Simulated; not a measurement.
# Li3Sb: optics inputs, tried as typed, part 2 of 2

Aim: run 4 optics inputs for Li3Sb as typed, and read from each log whether it ends well.

Plane waves, PAW; the settings change from run to run, as each input shows; no spin-orbit coupling unless a run is so named.

**5. Run 4**

The input, input.yaml:

```yaml
crystal:
  lattice:
    - [0.0, 3.2714633346, 3.2714633346]
    - [3.2714633346, 0.0, 3.2714633346]
    - [3.2714633346, 3.2714633346, 0.0]
  atoms:
    - { symbol: Li, position: [0.25, 0.25, 0.25] }
    - { symbol: Li, position: [0.75, 0.75, 0.75] }
    - { symbol: Li, position: [0.5, 0.5, 0.5] }
    - { symbol: Sb, position: [0.0, 0.0, 0.0] }
kpoints:
  mp_grid: { grid: [4, 4, 4] }
hamiltonian:
  xc: pbesol
scf:
  occupations: { method: fixed }
output:
  optics:
    e_range: [0, 30]
    de: 0.1
    sigma: 0.03
    scissors: 1.5
    scheme: fermi_dirac
    bands: { spectra_wanted_up_to: 30 }
  write_density: true
  write_potential: true
  elf: true
  volumetric_format: npy
```

Launch:

```bash
> dft run input.yaml --threads 4 --pin off --max-ram 3686MiB --backend cpu --events-out ev --progress --plain --runs-dir out
```

Standard output:

```text
Warning: RAYON_NUM_THREADS=4 ignored (pool sized by the plan → 4); use --threads N
Engine: dft, aarch64-unknown-linux-gnu
Pseudopotentials: kind: paw
Pseudopotential: Li, paw, valence charge 3, recommended cutoff 420 eV (normal), Li.paw
Pseudopotential: Sb, paw, valence charge 15, recommended cutoff 420 eV (normal), Sb.paw
Functional definition: PBEsol
  exchange = pbesol_x
  correlation = pbesol_c
Crystal: 4 atoms, lattice volume = 70.025 Å³
Basis set: ecut = 420 eV, 1363 PW (Γ)
Bands: 16, of which v1, the nominal top of the filled ones, is band 12 counted from 1 (11 counted from 0)
Symmetry: 48 space group operations
Space group: Fm-3m (ITA 225), of the structure as read, at distance tolerance 4.1e-5 Å
k-points: 8 of 64
Non-local potential: Li, projectors of the file, l = 0: 3, l = 1: 2, l = 2: 1
Non-local potential: Sb, projectors of the file, l = 0: 2, l = 1: 2, l = 2: 2, l = 3: 2
PAW form: soft (Blöchl's): semilocal exchange-correlation on the pseudo side does not see the compensation charge
PAW frozen core: Sb, regenerated for the run's functional, and the local potential with it (the file was generated under x = pbe(κ = 0.804, μ = 0.2195149727645171), c = pbe(β = 0.06672455060314922))
PAW one-centre angular grid: Li, 110 points (default); XC on 64 Gauss nodes
PAW one-centre angular grid: Sb, 590 points (default); XC on 64 Gauss nodes
Initial density: superposition of atomic densities (neutral atoms: chi_scale 0, normalization atom), corrected by the library's trained network
Initial wavefunctions: pseudopotential atomic-orbital guess
Functional: x = pbesol(κ = 0.804, μ = 0.12345679012345678), c = pbesol(β = 0.046)
SCF iter   1: F=—  HF=-7019.636997 eV  |F-HF|=—  |Δ(HF+E_count)|=         —  Δρ=2.98e-3  dr2=6.01e-3  ethr=1.77e-3  ⟨swp⟩=5.0  Hψ=555  notcnv=0  defer=11
preconditioner: auto → none  [insulator: Δε(μ)=0.664 eV  Ē_g=7.355 eV  n_scr=14 (ndim 8)  ℏωp=12.6 eV  f_vac=0.000  ε∞_Penn≈3.9]
SCF iter   2: F=—  HF=-7019.633551 eV  |F-HF|=—  |Δ(HF+E_count)|=   3.45e-3  Δρ=1.13e-3  dr2=4.07e-4  ethr=2.51e-5  ⟨swp⟩=2.9  Hψ=270  notcnv=0  defer=13
SCF iter   3: F=—  HF=-7019.633397 eV  |F-HF|=—  |Δ(HF+E_count)|=   1.54e-4  Δρ=3.10e-4  dr2=3.88e-5  ethr=1.70e-6  ⟨swp⟩=2.0  Hψ=225  notcnv=0  defer=13
SCF iter   4: F=—  HF=-7019.633399 eV  |F-HF|=—  |Δ(HF+E_count)|=   1.82e-6  Δρ=4.63e-5  dr2=8.30e-7  ethr=1.62e-7  ⟨swp⟩=2.5  Hψ=225  notcnv=0  defer=3
SCF iter   5: F=—  HF=-7019.633403 eV  |F-HF|=—  |Δ(HF+E_count)|=   3.86e-6  Δρ=6.74e-6  dr2=6.53e-8  ethr=3.46e-9  ⟨swp⟩=2.6  Hψ=218  notcnv=0
SCF iter   6: F=—  HF=-7019.633403 eV  |F-HF|=—  |Δ(HF+E_count)|=   3.13e-8  Δρ=8.47e-7  dr2=3.52e-10  ethr=2.72e-10  ⟨swp⟩=2.0  Hψ=200  notcnv=0
SCF iter   7: F=—  HF=-7019.633403 eV  |F-HF|=—  |Δ(HF+E_count)|=  1.43e-10  Δρ=2.16e-7  dr2=3.87e-11  ethr=1.46e-12  ⟨swp⟩=2.0  Hψ=195  notcnv=0
SCF iter   8: F=-7019.633403 eV  HF=-7019.633403 eV  |F-HF|=0.00e0  |Δ(HF+E_count)|=  1.46e-11  Δρ=2.63e-8  dr2=1.10e-12  ethr=1.00e-12  ⟨swp⟩=4.6  Hψ=478  notcnv=0
SCF 1 converged in 8 iterations: F = -7019.633403 eV  dr2 = 1.10e-12
NSCF: frozen V_eff on 8 k-points
Optics k sum: 0 of 8 k-points
[...]
NSCF: frozen V_eff on 1 k-points
output.optics: what the bands over the 60 summed would add to eps1, eps2 and the energy-loss function is held between a lower and an upper bound (5 Lanczos steps). eps1, eps2 and their loss function (loss_summed_bands) are given on every row as the summed bands alone make them. Along an axis, on a row where the two bounds hold the loss function to about 1 % of the greater of itself and 0.5 % of |1/eps|, its cell (loss_completed) is given, with the completed eps1 and eps2 that it is formed of (a cell that is left empty reads nan in the table and null in the record). The two bounds hold it so along every axis on all 301 rows up to 30.000 eV. The run works to bound the rows up to 30.000 eV and no higher ones: a peak of the loss function over that energy may be left empty with no warning. To have the run work for it, set output.optics.bands.spectra_wanted_up_to to a higher energy. perfect_screening_sum, loss_f_sum_n_eff and, beside carriers, perfect_screening_limit are those of loss_summed_bands: over the bounded function the two sums would run over rows that are not all bounded, and lack what the bands left out lay past the top of the energy grid. Bounded is said of the bands left out alone, which are those that the basis at basis.ecutwfc holds: it says nothing of that cutoff, of the k-point mesh, of what the sum inside its cells errs by (eps2_relative_error), of the factors of all_electron_strengths, nor of how far the SCF is converged. The bands left out are taken at the k-points, and what their mean over the points' cells stands off that by is in neither bound: the run's estimate of it, which the test of a row counts in, is 0.20 % of |eps| at the most among the values given; where the mean stood off by over 0.5 % the points' spread read 0.1 to 3 times that
SCF converged after 8 iterations
Free energy (F): -7019.633403 eV
Harris-Foulkes:  -7019.633403 eV  (|F-HF|=0.00e0)
Internal energy: -7019.633403 eV  (E = F + TS)
E sigma→0 (E₀):  -7019.633403 eV
Fermi energy:    5.512377 eV
--- Per-component energies (eV) ---
  E_band       = -449.452624
  E_kinetic    = 274.876449
  E_local      = -2159.212268  (includes V_loc(G=0)·N_el)
  E_nonlocal   = 265.961513
  E_hartree    = 920.532674
  E_xc         = -170.048666
  E_vxc        = -139.004976  (∫ρ·V_xc dr)
  E_paw        = -4560.575503  (= ΣΔE_a)
  E_vpaw       = -533.138780  (= ΣTr[D̂ρ^β])
  E_aug_tail   = 0.000036  (compensation charges beyond the density's cutoff)
  E_ewald      = -1591.499495
  E_core_change = 0.331857  (= ΣΔE_core)
  E_smearing   = -0.000000  (= −TS)
  E_closure    = 0.000000  (closes the sum)
  Σ components = -7019.633403   (vs F -7019.633403, Δ=0.00e0)
--- Band table (eV; the first three rows and the last of 8) ---
  k-point 0: bands = ["-40.8110", "-39.9238", "-39.9144", "-22.2817", "-22.2817", "-22.2817", "-22.2699", "-22.2699", "-3.8134", "5.5124", "5.5124", "5.5124", "7.7798", "8.4757", "8.4757", "8.4757"]
  k-point 1: bands = ["-40.8107", "-39.9225", "-39.9158", "-22.2810", "-22.2810", "-22.2809", "-22.2699", "-22.2699", "-3.5164", "3.1019", "5.1111", "5.1111", "7.9318", "8.4714", "8.4714", "10.4075"]
  k-point 2: bands = ["-40.8105", "-39.9193", "-39.9191", "-22.2804", "-22.2804", "-22.2801", "-22.2697", "-22.2697", "-3.1337", "1.6791", "4.8633", "4.8633", "7.7205", "7.7205", "7.8278", "11.3602"]
  k-point 7: bands = ["-40.8104", "-39.9192", "-39.9192", "-22.2801", "-22.2801", "-22.2789", "-22.2703", "-22.2693", "-2.8594", "2.6528", "2.6528", "3.0019", "8.3577", "8.9044", "10.5442", "10.5442"]
```

Run time: 4.1 s. Hardware: 4 threads of Arm Neoverse V2, shared host; peak memory 0.55 GiB.

optics.tsv begins:

```
# eps_inf(xx yy zz) = 8.210306 8.210306 8.210306
# eps_inf_bands = all
# eps_inf_summed_bands(xx yy zz) = 8.188964 8.188964 8.188964
# eps_inf_completed(xx yy zz) = 8.210306 8.210306 8.210306
# eps2_relative_error = 0.0084
# eps_inf_relative_error = 0.0038
# f_sum_n_eff(xx yy zz) = 18.709566 18.709566 18.709566 of n_electrons = 24.000000
# n_bands = 60
# n_bands_set_by = photon_energy
# valid_up_to_ev = 33.392443
# least_direct_gap_ev = 2.267451e0 at k(fractional) = 0.000000 0.000000 0.000000, k_point = 0, channel = 0, bands = 11 12 (counted from 0)
```

The dielectric function from optics.tsv (isotropic), one row in 17 (narrow peaks fall between the rows):

```tsv
E (eV)	ε₂ xx	ε₁ xx
3.50	0.00	15.97
5.20	18.88	-14.50
6.90	5.15	-5.82
8.60	1.50	-3.11
10.30	0.70	-1.54
12.00	0.44	-0.71
13.70	0.48	-0.29
15.40	0.28	-0.07
17.10	0.14	0.13
18.80	0.07	0.34
20.50	0.07	0.46
22.20	0.04	0.57
23.90	0.03	0.65
25.60	0.02	0.72
27.30	0.02	0.77
29.00	0.02	0.82
```

Tallest peaks of ε₂: 52.2 at 4.70 eV.

**6. How the runs ended**

The summary covers parts 1 to 2.

| run | settings | ended | result | fault | time |
| --- | --- | --- | --- | --- | --- |
| 1 | LDA, 6×6×6, fermi-dirac width 0.03 eV, scissors 0.6 eV | converged | ε∞ 9.67; tallest peak of ε₂: no peak (peaks narrower than the grid or mesh resolves) | the energy step is wider than the whole range | 8.3 s |
| 2 | r2SCAN, 4×4×4, gaussian width 0.25 eV, scissors 2.5 eV | converged | ε∞ 5.84; tallest peak of ε₂: not reached: the spectrum is complete only to 5.2 eV |  | 3.3 s |
| 3 | PBE, 6×6×6, fermi-dirac width 0.15 eV, scissors 0.6 eV | converged | ε∞ 9.69; tallest peak of ε₂: 38.6 at 3.80 eV |  | 5.5 s |
| 4 | PBEsol, 4×4×4, fermi-dirac width 0.03 eV, scissors 1.5 eV | converged | ε∞ 8.21; tallest peak of ε₂: 52.2 at 4.70 eV (peaks narrower than the grid or mesh resolves) |  | 4.1 s |

4 converged. Among the runs without a faulty setting ε∞ spans 5.84 (r2SCAN, scissors 2.5 eV) to 9.69 (PBE, scissors 0.6 eV); meshes, bands summed and other settings differ too, as the inputs show. These values shouldn't be quoted for the material: the settings weren't chosen for accuracy.
